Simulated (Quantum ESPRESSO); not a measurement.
CoIr:

```
CELL_PARAMETERS angstrom
1.32421 0.76453 4.16478
-1.32421 0.76453 4.16478
0.00000 -1.52907 4.16478
ATOMIC_POSITIONS crystal
Ir 0.50000 0.50000 0.50000
Co 0.00000 0.00000 0.00000
```

The cell comes from a database or a generator and needn't be the stable form of this composition.

Alike in all runs: program Quantum ESPRESSO 7.5; functional PBEsol; potentials or basis GBRV 1.5 PBEsol; cutoff 762 eV; density cutoff 6095 eV; k mesh 8 × 8 × 8; occupations fermi-dirac, width 0.05 eV.

The same cell was started in several ways:

| start | free energy over the lowest (meV/atom) | net moment (μB) | site or absolute moments (μB) | gap |
| --- | --- | --- | --- | --- |
| collinear spin, ferrimagnetic start of up to 1 μB | 0.0 | -1.84 | Ir -0.23; Co -1.66 | none (metal or under the smearing width) |
| collinear spin, random start of up to 0.52 μB | 74.0 | 0.00 | absolute 0.00 | none (metal or under the smearing width) |
| collinear spin, ferromagnetic start of up to 2 μB | 0.0 | 1.84 | Ir +0.23; Co +1.66 | none (metal or under the smearing width) |
| collinear spin, antiferromagnetic start of up to 2 μB | 0.0 | -1.84 | Ir -0.23; Co -1.66 | none (metal or under the smearing width) |

The spin-polarised runs without a constraint all converged, yet they end up to 74 meV/atom apart: a converged run can sit in a state that isn't the lowest. A still lower state may exist.

Timing: 4 timed runs behind this (PBEsol single point; inputs of 2 atoms) needed 39 to 51 s of wall time each, on 2 MPI ranks of AMD EPYC 9R45 (Zen 5). Launch command: `OMP_NUM_THREADS=1 mpirun -n 2 pw.x -nk 2 -in pw.in > pw.out`. The hosts were shared with other jobs.
